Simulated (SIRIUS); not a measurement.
# GaGe3 (Fm-3m) in SIRIUS: reference runs, part 4 of 5

SIRIUS 7.12.0. Earlier steps stand in the parts before.

## (8) Equation of state, PBEsol, 20.60 Å³/atom (volume scaled by 1.06)

Contents of sirius.json:

```json
{
  "control": {
    "processing_unit": "cpu",
    "std_evp_solver_name": "lapack",
    "gen_evp_solver_name": "lapack",
    "verbosity": 2,
    "print_forces": false,
    "ortho_rf": true,
    "use_second_variation": true,
    "rmt_max": 3.0,
    "num_bands_to_print": 24,
    "save_wf": true
  },
  "parameters": {
    "electronic_structure_method": "full_potential_lapwlo",
    "xc_functionals": ["XC_GGA_X_PBE_SOL", "XC_GGA_C_PBE_SOL"],
    "core_relativity": "dirac",
    "valence_relativity": "iora",
    "num_fv_states": 53,
    "smearing": "fermi_dirac",
    "smearing_width": 0.0018374661,
    "pw_cutoff": 20,
    "gk_cutoff": 3.5,
    "lmax_apw": 10,
    "lmax_rho": 8,
    "lmax_pot": 8,
    "num_mag_dims": 0,
    "auto_rmt": 0,
    "ngridk": [7, 7, 7],
    "shiftk": [0, 0, 0],
    "num_dft_iter": 80,
    "energy_tol": 1e-07,
    "density_tol": 1e-05,
    "use_symmetry": true
  },
  "settings": {"tol_ne": 1e-10},
  "iterative_solver": {"type": "exact"},
  "mixer": {"type": "anderson", "beta": 0.5, "max_history": 8},
  "unit_cell": {
    "lattice_vectors": [[0.0, 6.5263560746, 6.5263560746], [6.5263560746, 0.0, 6.5263560746], [6.5263560746, 6.5263560746, 0.0]],
    "atom_types": ["Ga", "Ge"],
    "atom_files": {"Ga": "Ga.json", "Ge": "Ge.json"},
    "atoms": {"Ga": [[0.0, 0.0, 0.0]], "Ge": [[0.5, 0.5, 0.5], [0.75, 0.75, 0.75], [0.25, 0.25, 0.25]]}
  }
}
```

Contents of Ga.json:

```json
{
  "name": "gallium",
  "symbol": "Ga",
  "number": 31,
  "mass": 69.723,
  "rmin": 1e-06,
  "rmt": 2.4,
  "nrmt": 800,
  "rinf": 19.67,
  "core": "1s2s2p",
  "valence": [
    {"basis": [{"enu": 0.0, "dme": 0, "n": 0, "auto": 0}, {"enu": 0.0, "dme": 1, "n": 0, "auto": 0}]},
    {"l": 0, "n": 1, "basis": [{"enu": 0.0321, "dme": 0, "n": 0, "auto": 0}]},
    {"l": 1, "n": 2, "basis": [{"enu": 0.1, "dme": 0, "n": 0, "auto": 0}]},
    {"l": 2, "n": 3, "basis": [{"enu": 0.1, "dme": 0, "n": 0, "auto": 0}]},
    {"l": 3, "n": 4, "basis": [{"enu": 0.1, "dme": 0, "n": 0, "auto": 0}]}
  ],
  "lo": [
    {
      "l": 0,
      "basis": [{"enu": 0.0321, "dme": 0, "n": 0, "auto": 0}, {"enu": 0.0321, "dme": 1, "n": 0, "auto": 0}]
    },
    {
      "l": 0,
      "basis": [{"enu": -5.2043, "dme": 0, "n": 3, "auto": 1}, {"enu": -5.2043, "dme": 1, "n": 3, "auto": 1}]
    },
    {
      "l": 0,
      "basis": [{"enu": -5.2043, "dme": 1, "n": 3, "auto": 1}, {"enu": 0.0321, "dme": 0, "n": 0, "auto": 0}]
    },
    {
      "l": 0,
      "basis": [{"enu": 0.0321, "dme": 0, "n": 0, "auto": 0}, {"enu": 2.8098, "dme": 0, "n": 0, "auto": 0}]
    },
    {"l": 1, "basis": [{"enu": 0.1, "dme": 0, "n": 0, "auto": 0}, {"enu": 0.1, "dme": 1, "n": 0, "auto": 0}]},
    {
      "l": 1,
      "basis": [{"enu": -3.4208, "dme": 0, "n": 3, "auto": 1}, {"enu": -3.4208, "dme": 1, "n": 3, "auto": 1}]
    },
    {"l": 1, "basis": [{"enu": -3.4208, "dme": 1, "n": 3, "auto": 1}, {"enu": 0.1, "dme": 0, "n": 0, "auto": 0}]},
    {"l": 1, "basis": [{"enu": 0.1, "dme": 0, "n": 0, "auto": 0}, {"enu": 3.2944, "dme": 0, "n": 0, "auto": 0}]},
    {"l": 2, "basis": [{"enu": 0.1, "dme": 0, "n": 0, "auto": 0}, {"enu": 0.1, "dme": 1, "n": 0, "auto": 0}]},
    {
      "l": 2,
      "basis": [{"enu": -0.5141, "dme": 0, "n": 3, "auto": 1}, {"enu": -0.5141, "dme": 1, "n": 3, "auto": 1}]
    },
    {"l": 2, "basis": [{"enu": -0.5141, "dme": 1, "n": 3, "auto": 1}, {"enu": 0.1, "dme": 0, "n": 0, "auto": 0}]},
    {"l": 2, "basis": [{"enu": 0.1, "dme": 0, "n": 0, "auto": 0}, {"enu": 3.7111, "dme": 0, "n": 0, "auto": 0}]},
    {"l": 3, "basis": [{"enu": 0.1, "dme": 0, "n": 0, "auto": 0}, {"enu": 0.1, "dme": 1, "n": 0, "auto": 0}]},
    {"l": 3, "basis": [{"enu": 0.1, "dme": 0, "n": 0, "auto": 0}, {"enu": 3.1208, "dme": 0, "n": 0, "auto": 0}]}
  ],
  "free_atom": [... radial grid and density of the free atom, the start of the SCF ...]
}
```

Contents of Ge.json:

```json
{
  "name": "germanium",
  "symbol": "Ge",
  "number": 32,
  "mass": 72.64,
  "rmin": 1e-06,
  "rmt": 2.4,
  "nrmt": 800,
  "rinf": 16.93,
  "core": "1s2s2p",
  "valence": [
    {"basis": [{"enu": 0.0, "dme": 0, "n": 0, "auto": 0}, {"enu": 0.0, "dme": 1, "n": 0, "auto": 0}]},
    {"l": 0, "n": 1, "basis": [{"enu": 0.0053, "dme": 0, "n": 0, "auto": 0}]},
    {"l": 1, "n": 2, "basis": [{"enu": 0.1, "dme": 0, "n": 0, "auto": 0}]},
    {"l": 2, "n": 3, "basis": [{"enu": 0.1, "dme": 0, "n": 0, "auto": 0}]},
    {"l": 3, "n": 4, "basis": [{"enu": 0.1, "dme": 0, "n": 0, "auto": 0}]}
  ],
  "lo": [
    {
      "l": 0,
      "basis": [{"enu": 0.0053, "dme": 0, "n": 0, "auto": 0}, {"enu": 0.0053, "dme": 1, "n": 0, "auto": 0}]
    },
    {
      "l": 0,
      "basis": [{"enu": 0.0053, "dme": 1, "n": 0, "auto": 0}, {"enu": 0.0053, "dme": 2, "n": 0, "auto": 0}]
    },
    {
      "l": 0,
      "basis": [{"enu": -5.9005, "dme": 0, "n": 3, "auto": 1}, {"enu": -5.9005, "dme": 1, "n": 3, "auto": 1}]
    },
    {
      "l": 0,
      "basis": [{"enu": 0.0053, "dme": 0, "n": 0, "auto": 0}, {"enu": 2.0886, "dme": 0, "n": 0, "auto": 0}]
    },
    {"l": 1, "basis": [{"enu": 0.1, "dme": 0, "n": 0, "auto": 0}, {"enu": 0.1, "dme": 1, "n": 0, "auto": 0}]},
    {
      "l": 1,
      "basis": [{"enu": -3.9866, "dme": 0, "n": 3, "auto": 1}, {"enu": -3.9866, "dme": 1, "n": 3, "auto": 1}]
    },
    {"l": 1, "basis": [{"enu": -3.9866, "dme": 1, "n": 3, "auto": 1}, {"enu": 0.1, "dme": 0, "n": 0, "auto": 0}]},
    {"l": 1, "basis": [{"enu": 0.1, "dme": 0, "n": 0, "auto": 0}, {"enu": 3.2944, "dme": 0, "n": 0, "auto": 0}]},
    {"l": 2, "basis": [{"enu": 0.1, "dme": 0, "n": 0, "auto": 0}, {"enu": 0.1, "dme": 1, "n": 0, "auto": 0}]},
    {
      "l": 2,
      "basis": [{"enu": -0.8392, "dme": 0, "n": 3, "auto": 1}, {"enu": -0.8392, "dme": 1, "n": 3, "auto": 1}]
    },
    {"l": 2, "basis": [{"enu": -0.8392, "dme": 1, "n": 3, "auto": 1}, {"enu": 0.1, "dme": 0, "n": 0, "auto": 0}]},
    {"l": 2, "basis": [{"enu": 0.1, "dme": 0, "n": 0, "auto": 0}, {"enu": 3.7111, "dme": 0, "n": 0, "auto": 0}]},
    {"l": 3, "basis": [{"enu": 0.1, "dme": 0, "n": 0, "auto": 0}, {"enu": 0.1, "dme": 1, "n": 0, "auto": 0}]},
    {"l": 3, "basis": [{"enu": 0.1, "dme": 0, "n": 0, "auto": 0}, {"enu": 3.1208, "dme": 0, "n": 0, "auto": 0}]}
  ],
  "free_atom": [... radial grid and density of the free atom, the start of the SCF ...]
}
```

Contents of sirius_start.json:

```json
{
  "control": {
    "processing_unit": "cpu",
    "std_evp_solver_name": "lapack",
    "gen_evp_solver_name": "lapack",
    "verbosity": 1,
    "print_forces": false,
    "ortho_rf": true,
    "use_second_variation": true,
    "rmt_max": 3.0,
    "num_bands_to_print": 24,
    "save_wf": false
  },
  "parameters": {
    "electronic_structure_method": "full_potential_lapwlo",
    "xc_functionals": ["XC_LDA_X", "XC_LDA_C_PW"],
    "core_relativity": "dirac",
    "valence_relativity": "iora",
    "num_fv_states": 53,
    "smearing": "fermi_dirac",
    "smearing_width": 0.0055123983,
    "pw_cutoff": 20,
    "gk_cutoff": 2.8,
    "lmax_apw": 10,
    "lmax_rho": 8,
    "lmax_pot": 8,
    "num_mag_dims": 0,
    "auto_rmt": 0,
    "ngridk": [3, 3, 3],
    "shiftk": [0, 0, 0],
    "num_dft_iter": 30,
    "energy_tol": 0.01,
    "density_tol": 0.05,
    "use_symmetry": true
  },
  "settings": {"tol_ne": 1e-10},
  "iterative_solver": {"type": "exact"},
  "mixer": {"type": "anderson", "beta": 0.5, "max_history": 8},
  "unit_cell": {
    "lattice_vectors": [[0.0, 6.5263560746, 6.5263560746], [6.5263560746, 0.0, 6.5263560746], [6.5263560746, 6.5263560746, 0.0]],
    "atom_types": ["Ga", "Ge"],
    "atom_files": {"Ga": "Ga.json", "Ge": "Ge.json"},
    "atoms": {"Ga": [[0.0, 0.0, 0.0]], "Ge": [[0.5, 0.5, 0.5], [0.75, 0.75, 0.75], [0.25, 0.25, 0.25]]}
  }
}
```

Command:

```console
OMP_NUM_THREADS=1 sirius.scf --input=sirius_start.json --output=start.json
OMP_NUM_THREADS=1 sirius.scf --input=sirius.json --output=output.json --task=1
```

Run time: 2.4 min. Hardware: 1 thread of Arm Neoverse V1, shared host; peak memory 0.68 GiB.

Results (log left out):

- Free energy: -224093.8047 eV
- Band gap on the k mesh: none (metal or under the smearing width)
- All electrons inside the program's atomic spheres: Ge 30.31; Ga 29.51 (radii Ga 2.4, Ge 2.4 bohr)

## (9) Equation of state, PBEsol

Potentials or basis: all-electron FP-LAPW, apw+lo standard.

No new run: the results of the series are fitted here.

What came out:

* Equilibrium volume: 18.25 Å³/atom (rough: see the caveat)
* Bulk modulus: 71 GPa (rough)

Energy against volume, from the lowest point:
```tsv
volume (Å³/atom)	energy (meV/atom)
18.264	0.00
18.653	1.91
19.042	7.15
19.430	15.23
19.819	26.12
20.208	39.50
20.596	54.92
```

Caveat: the minimum lies near or beyond the end of the volumes run.

(Part 4 of 5 ends here.)
